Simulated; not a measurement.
**Al: symmetry broken, then relaxed and further scans**

This session takes Al and sets out to disturb the structure and relax it again.

Computed with an electronic-structure code (DFT PBE, scalar-relativistic, plane waves, PAW, unless a step's input says otherwise).

3 further runs of the same task are left out: 1 that didn't finish, 2 set aside as unsound or not needed.

### Step 1. The system as given

Symmetry: Im-3m, No. 229, cubic system. Conventional cell: a = 3.235 Å, b = 3.235 Å, c = 3.235 Å, α = 90.00°, β = 90.00°, γ = 90.00°. Around Al (site symmetry m-3m) lie 8 Al at 2.80 Å.

As a file:

```cif
data_structure
_symmetry_space_group_name_H-M 'P 1'
_symmetry_Int_Tables_number 1
_cell_length_a 2.8016
_cell_length_b 2.8016
_cell_length_c 2.8016
_cell_angle_alpha 109.471
_cell_angle_beta 109.471
_cell_angle_gamma 109.471
_cell_volume 16.93
loop_
_atom_site_label
_atom_site_type_symbol
_atom_site_fract_x
_atom_site_fract_y
_atom_site_fract_z
_atom_site_occupancy
Al1 Al 0.00000 0.00000 0.00000 1
```

It goes back to an entry of the Materials Project, which need not be the stable form.

It is the result of an earlier relaxation at this level (volume 16.93 Å³/atom; gap on the mesh: none (metal)).

### Step 2. The reference: the undisturbed cell on the scan's mesh

Contents of input.yaml:

```yaml
crystal:
  lattice:
    - [-1.6175102217, 1.6175102217, 1.6175102217]
    - [1.6175102217, -1.6175102217, 1.6175102217]
    - [1.6175102217, 1.6175102217, -1.6175102217]
  atoms:
    - { symbol: Al, position: [0.0, 0.0, 0.0] }
basis:
  ecutwfc: 420
kpoints:
  mp_grid: { grid: [14, 14, 14] }
hamiltonian:
  xc: pbe
scf:
  occupations: { method: gaussian, width: 0.15 }
output:
  forces: true
  stress: true
  eigenvalues: true
```

The run is started by

```sh
> dft run input.yaml --threads 1 --pin off --max-ram 2560MiB --backend cpu --events-out ev --progress --plain --runs-dir out
```

Standard output, cut to the lines that bear on the results:

```text
Warning: RAYON_NUM_THREADS=1 ignored (pool sized by the plan → 1); use --threads N
[...]
Pseudopotentials: kind: paw
Pseudopotential: Al, paw, valence charge 3, recommended cutoff 420 eV (normal), Al.paw
Functional definition: PBE
[...]
Crystal: 1 atoms, lattice volume = 16.928 Å³
Basis set: ecut = 420 eV, 321 PW (Γ), exchange–correlation on 40×40×40 points (8 copies of the dense FFT grid, shifted against one another)
Bands: 6, of which v1, the nominal top of the filled ones, is band 2 counted from 1 (1 counted from 0)
Symmetry: 48 space group operations
Space group: Im-3m (ITA 229), of the structure as read, at distance tolerance 2.6e-5 Å
k-points: 104 of 2744
[...]
SCF iter   1: F=—  HF=-537.413860 eV  |F-HF|=—  |Δ(HF+E_count)|=         —  Δρ=5.40e-4  dr2=3.10e-5  ethr=1.77e-3  ⟨swp⟩=4.6  Hψ=5266  notcnv=0
[...]
SCF iter   6: F=-537.413878 eV  HF=-537.413878 eV  |F-HF|=0.00e0  |Δ(HF+E_count)|=  3.98e-12  Δρ=5.50e-9  dr2=1.52e-15  ethr=1.00e-12  ⟨swp⟩=2.0  Hψ=2076  notcnv=0
[...]
SCF converged after 6 iterations
Free energy (F): -537.413878 eV
[...]
E sigma→0 (E₀):  -537.411512 eV
Entropy (-TS):   -0.004731 eV (-4.731 meV/atom)
Fermi energy:    7.692732 eV
[...]
--- Forces (eV/Å), atoms counted from 1 ---
  atom   1  Al     0.00000000    -0.00000000     0.00000000
[...]
--- Stress (GPa, compression-positive) ---
        0.165881      -0.000000      -0.000000
        0.000000       0.165881      -0.000000
        0.000000       0.000000       0.165881
  P = ⅓ Tr σ = 0.1659 GPa (1.659 kbar)
--- Band table (eV; the first three rows and the last of 104) ---
  k-point 0: bands = ["-3.2682", "20.6828", "20.6828", "20.6828", "22.0149", "22.0149"]
[...]
```

Run time: 0.94 s. Hardware: 1 thread of Intel Xeon Platinum 8259CL at 2.50GHz (Skylake/Cascade Lake), shared host; peak memory 0.31 GiB.

The reference gives a free energy of -537.4139 eV, pressure 0.17 GPa, largest force 0.000 eV/Å and gap on the mesh none (metal).

### Step 3. A run with other settings

Edit input.yaml of step 2 so:

```diff
@@ -15,5 +15,7 @@
   occupations: { method: gaussian, width: 0.15 }
+  max_iter: 80
 output:
   forces: true
+  eigenvalues: true
   stress: true
-  eigenvalues: true
+total_charge: 6
```

The run is started by

```sh
> dft run input.yaml --threads 1 --pin off --max-ram 2560MiB --backend cpu --events-out ev --progress --plain --runs-dir out
```

Standard output:

```text
Error: inconsistent input (total_charge): 6 leaves -3.000 electrons of the 3 valence electrons — a charged cell must keep at least one electron
```

Wall time 0.06 s (1 thread of Intel Xeon Platinum 8259CL at 2.50GHz (Skylake/Cascade Lake), shared host); peak memory 0.078 GiB.

### Step 4. Diagnosis

Nothing was computed: the input was turned down at the start. Its message: «inconsistent input (total_charge): 6 leaves -3.000 electrons of the 3 valence electrons — a charged cell must keep at least one electron»

In the input, total_charge is 6. 

The cure: delete total_charge (the default then holds).

### Step 5. The disturbance

Cell sheared at random, sigma 0.1. Displacements in the unstrained cell, with the mean shift removed:

| atom | ux (Å) | uy (Å) | uz (Å) |
| --- | --- | --- | --- |
| Al1 | 0.000 | 0.000 | 0.000 |

Strain (xx, yy, zz, yz, xz, xy; engineering shear): (0.0392, -0.1002, 0.0610, 0.0305, 0.1717, 0.0355).

### Step 6. Single point of the disturbed structure

Contents of input.yaml:

```yaml
crystal:
  lattice:
    - [-1.5134160291, 1.4513328164, 1.6018993728]
    - [1.7912070921, -1.4020701385, 1.830427758]
    - [1.5707700908, 1.4594242002, -1.552636695]
  atoms:
    - { symbol: Al, position: [0.0, 0.0, 0.0] }
basis:
  ecutwfc: 420
kpoints:
  mp_grid: { grid: [14, 14, 14] }
hamiltonian:
  xc: pbe
scf:
  occupations: { method: gaussian, width: 0.15 }
output:
  forces: true
  stress: true
  eigenvalues: true
  write_density: true
  write_potential: true
  elf: true
  volumetric_format: npy
```

The run is started by

```sh
> dft run input.yaml --threads 1 --pin off --max-ram 2560MiB --backend cpu --events-out ev --progress --plain --runs-dir out
```

Standard output:

```text
Warning: RAYON_NUM_THREADS=1 ignored (pool sized by the plan → 1); use --threads N
Engine: dft, x86_64-unknown-linux-gnu
[... 3 set-up lines as earlier in the session ...]
  parameter kappa = 0.804
  parameter beta = 0.06672455060314922
  exchange = pbe_x(kappa = kappa, mu = beta*pi^2/3)
  correlation = pbe_c(beta = beta)
Crystal: 1 atoms, lattice volume = 16.673 Å³
Basis set: ecut = 420 eV, 327 PW (Γ), exchange–correlation on 36×40×36 points (8 copies of the dense FFT grid, shifted against one another)
Bands: 6, of which v1, the nominal top of the filled ones, is band 2 counted from 1 (1 counted from 0)
Symmetry: 2 space group operations
Space group: P-1 (ITA 2), of the structure as read, at distance tolerance 2.6e-5 Å
k-points: 1376 of 2744
Non-local potential: Al, projectors of the file, l = 0: 2, l = 1: 2, l = 2: 1
PAW form: soft (Blöchl's): semilocal exchange-correlation on the pseudo side does not see the compensation charge
PAW one-centre angular grid: Al, 110 points (default); XC on 64 Gauss nodes
Initial density: superposition of atomic densities (neutral atoms: chi_scale 0, normalization atom), corrected by the library's trained network
Initial wavefunctions: pseudopotential atomic-orbital guess
Functional: x = pbe(κ = 0.804, μ = 0.2195149727645171), c = pbe(β = 0.06672455060314922)
SCF iter   1: F=—  HF=-537.358357 eV  |F-HF|=—  |Δ(HF+E_count)|=         —  Δρ=1.26e-3  dr2=3.10e-4  ethr=1.77e-3  ⟨swp⟩=4.7  Hψ=71455  notcnv=0
preconditioner: auto → none  [metal: Δε(μ)=0.005 eV  Ē_g=13.185 eV  σ=0.150 eV  W_gap=0.02  n_scr=0 (ndim 8)  ℏωp=15.8 eV  f_vac=0.000  D(μ)=0.46/eV (n_scr^D=0)]
SCF iter   2: F=—  HF=-537.358300 eV  |F-HF|=—  |Δ(HF+E_count)|=   5.73e-5  Δρ=5.45e-4  dr2=5.23e-5  ethr=1.03e-5  ⟨swp⟩=1.1  Hψ=19397  notcnv=0
SCF iter   3: F=—  HF=-537.358274 eV  |F-HF|=—  |Δ(HF+E_count)|=   2.53e-5  Δρ=4.03e-5  dr2=2.18e-7  ethr=1.74e-6  ⟨swp⟩=1.1  Hψ=7829  notcnv=0
iter 4 did not close the SCF: its close was put off for the readings that it lacked (scf_convergence_deferred on its scf_iter line)
SCF iter   4: F=-537.358274 eV  HF=-537.358274 eV  |F-HF|=1.08e-9  |Δ(HF+E_count)|=   1.21e-7  Δρ=7.69e-6  dr2=9.82e-9  ethr=7.27e-9  ⟨swp⟩=2.0  Hψ=9714  notcnv=0
iter 5 did not close the SCF: its close was put off for the readings that it lacked (scf_convergence_deferred on its scf_iter line)
SCF iter   5: F=-537.358274 eV  HF=-537.358274 eV  |F-HF|=9.78e-12  |Δ(HF+E_count)|=  3.03e-10  Δρ=6.52e-7  dr2=5.07e-11  ethr=3.27e-10  ⟨swp⟩=1.1  Hψ=7777  notcnv=0
SCF iter   6: F=-537.358274 eV  HF=-537.358274 eV  |F-HF|=0.00e0  |Δ(HF+E_count)|=  1.80e-11  Δρ=2.95e-8  dr2=6.26e-14  ethr=1.69e-12  ⟨swp⟩=3.7  Hψ=31816  notcnv=0
SCF 1 converged in 6 iterations: F = -537.358274 eV  dr2 = 6.26e-14
SCF converged after 6 iterations
Free energy (F): -537.358274 eV
Harris-Foulkes:  -537.358274 eV  (|F-HF|=0.00e0)
Internal energy: -537.353076 eV  (E = F + TS)
E sigma→0 (E₀):  -537.355675 eV
Entropy (-TS):   -0.005199 eV (-5.199 meV/atom)
Fermi energy:    7.781611 eV
--- Per-component energies (eV) ---
  E_band       = 10.235906
  E_kinetic    = 22.830648
  E_local      = 9.071337  (includes V_loc(G=0)·N_el)
  E_nonlocal   = 10.601652
  E_hartree    = 0.204910
  E_xc         = -39.738674
  E_vxc        = -28.948280  (∫ρ·V_xc dr)
  E_paw        = -467.410028  (= ΣΔE_a)
  E_vpaw       = -3.729269  (= ΣTr[D̂ρ^β])
  E_aug_tail   = -0.000002  (compensation charges beyond the density's cutoff)
  E_ewald      = -72.912918
  E_smearing   = -0.005199  (= −TS)
  E_closure    = 0.000000  (closes the sum)
  Σ components = -537.358274   (vs F -537.358274, Δ=0.00e0)
--- Forces (eV/Å), atoms counted from 1 ---
  atom   1  Al     0.00000000     0.00000000     0.00000000
  max |Σ_I F_I| component: 0.00e0 eV/Å
--- Stress (GPa, compression-positive) ---
        3.755348      -0.821011      -7.868710
       -0.821011       1.955371      -0.728992
       -7.868710      -0.728992       5.197392
  P = ⅓ Tr σ = 3.6360 GPa (36.360 kbar)
--- Band table (eV; the first three rows and the last of 1376) ---
  k-point 0: bands = ["-3.2440", "17.0438", "17.2589", "21.3150", "23.5366", "23.7609"]
  k-point 1: bands = ["-3.0920", "16.0257", "18.3581", "19.9580", "21.9162", "23.0914"]
  k-point 2: bands = ["-2.6368", "15.1007", "17.0905", "19.4335", "20.6034", "21.6476"]
  k-point 1375: bands = ["7.6885", "9.4370", "9.9422", "10.4246", "12.7905", "15.1372"]
```

It took 12 s on 1 thread of Intel Xeon Platinum 8259CL at 2.50GHz (Skylake/Cascade Lake), shared host; peak memory 0.5 GiB.

Density in a lattice plane of the grid's cell (edges 2.64 and 2.65 Å, at 0.000 of the third edge), which holds Al.

Ten even steps from '0' (0.07 e/Å³) to '9' (0.26 e/Å³):
```
000124689999999986421000
001246799999999876421000
123467899999999876421101
345678999988888876532222
567889998888888876554444
789999888877788877766667
999998887777777887777888
999998877777777788888899
999988877777777778889999
999998877777777777889999
999998887777777777888999
999888888777777777889999
988877778877777778889999
776666777888777888899998
544445567888888889998876
322223567888888999987654
110112467899999999876432
000012467899999999764210
000012468999999998642100
000013578999999987531000
```
Columns run along the first of these edges and rows up along the second, over one cell in 24 and 20 even steps from the bottom left corner. Atoms in the plane (fractional): Al at (0.00, 0.00).

ELF in the same plane.

Ten even steps from ' ' (0.04) to '@' (0.76):
```
--::..    ::++##%%@@@@@@@@@@@@@@##++::      ::--
..      ::==**%%@@@@@@@@@@@@@@%%**==::      ....
      ::==**%%@@@@@@@@@@@@@@%%%%**==::          
  ..--++**%%@@@@@@@@@@@@@@%%%%##**==::..        
--==**##%%@@@@@@@@%%%%%%%%%%%%##**++==--::::::::
**##%%@@@@@@@@%%%%%%%%%%%%%%%%####**++++====++++
@@@@@@@@@@@@%%%%%%%%%%####%%%%##############%%%%
@@@@@@@@@@@@%%%%%%##############%%%%%%%%%%%%@@@@
@@@@@@@@@@%%%%%%%%##############%%%%%%%%@@@@@@@@
@@@@@@@@@@%%%%%%%%##############%%%%%%%%@@@@@@@@
@@@@@@@@@@%%%%%%%%##############%%%%%%%%@@@@@@@@
@@@@@@%%%%%%%%%%%%##############%%%%%%@@@@@@@@@@
@@%%%%##############%%%%####%%%%%%%%%%@@@@@@@@@@
**++++====++++**####%%%%%%%%%%%%%%%%@@@@@@@@%%##
--::::::::--==++**##%%%%%%%%%%%%@@@@@@@@%%##**==
          ..::==**##%%%%@@@@@@@@@@@@@@%%**++--..
            ::==**%%%%@@@@@@@@@@@@@@%%**==::    
......      ::==**%%@@@@@@@@@@@@@@%%**==::      
----::      ::++##@@@@@@@@@@@@@@%%##++::    ..::
==--::    ..--**%%@@@@@@@@@@@@@@%%**--..    ::--
```
Columns run along the first of these edges and rows up along the second, over one cell in 24 and 20 even steps from the bottom left corner. Atoms in the plane (fractional): Al at (0.00, 0.00).

Both are smooth fields of the valence electrons: close to the nuclei they are not physical.

The highest ELF values outside the cores: 0.76 on the Al–Al line, 1.3 Å from Al; 0.59 in the shell around Al, 1.1 Å from Al.

### Step 7. Variant: xc r2scan, scf.algorithm direct_min

Edit input.yaml of step 6 so:

```diff
@@ -12,12 +12,9 @@
 hamiltonian:
-  xc: pbe
+  xc: r2scan
 scf:
   occupations: { method: gaussian, width: 0.15 }
+  algorithm: direct_min
 output:
   forces: true
+  eigenvalues: true
   stress: true
-  eigenvalues: true
-  write_density: true
-  write_potential: true
-  elf: true
-  volumetric_format: npy
```

The run is started by

```sh
> dft run input.yaml --threads 1 --pin off --max-ram 2560MiB --backend cpu --events-out ev --progress --plain --runs-dir out
```

Standard output, cut to the lines that bear on the results:

```text
Warning: basis.ecutwfc = 420 eV is below the records' recommended 500 eV, and the density's cutoff is lower with it unless basis.ecutrho_ratio is high enough to keep the records' density cutoff: compare with a run at a higher cutoff
Warning: RAYON_NUM_THREADS=1 ignored (pool sized by the plan → 1); use --threads N
[...]
[... 1 set-up line as earlier in the session ...]
Pseudopotential: Al, paw, valence charge 3, recommended cutoff 500 eV (meta_gga), Al.paw
Functional definition: r2SCAN
[...]
Crystal: 1 atoms, lattice volume = 16.673 Å³
[...]
Free energy (F): -540.239466 eV
[...]
E sigma→0 (E₀):  -540.237147 eV
Entropy (-TS):   -0.004638 eV (-4.638 meV/atom)
Fermi energy:    7.806233 eV
[...]
--- Forces (eV/Å), atoms counted from 1 ---
  atom   1  Al     0.00000000     0.00000000     0.00000000
[...]
--- Stress (GPa, compression-positive) ---
        0.911915      -1.037038      -8.630767
       -1.037037      -0.984407      -0.826425
       -8.630767      -0.826426       2.469211
  P = ⅓ Tr σ = 0.7989 GPa (7.989 kbar)
--- Band table (eV; the first three rows and the last of 1376) ---
  k-point 0: bands = ["-3.9362", "17.6340", "18.0568", "22.1742", "24.5737", "25.0955"]
[...]
```

Wall time 18 s (1 thread of Intel Xeon Platinum 8259CL at 2.50GHz (Skylake/Cascade Lake), shared host); peak memory 0.61 GiB.

| run | ending | energy change | pressure (GPa) | gap (eV) | force (eV/Å) | cycles | time |
| --- | --- | --- | --- | --- | --- | --- | --- |
| step 6 | converged | - | 3.6 | 0.00 | 0.00 | 6 | 12 s |
| variant | converged | not comparable | 0.8 | 0.00 | 0.00 | 3 | 18 s |

After a change of functional the difference of the totals has no physical meaning; the pressure goes from 3.6 to 0.8 GPa. The cutoff is under what these potentials recommend, as the log warns, so basis error is mixed in.

[end of part 1 of 4]
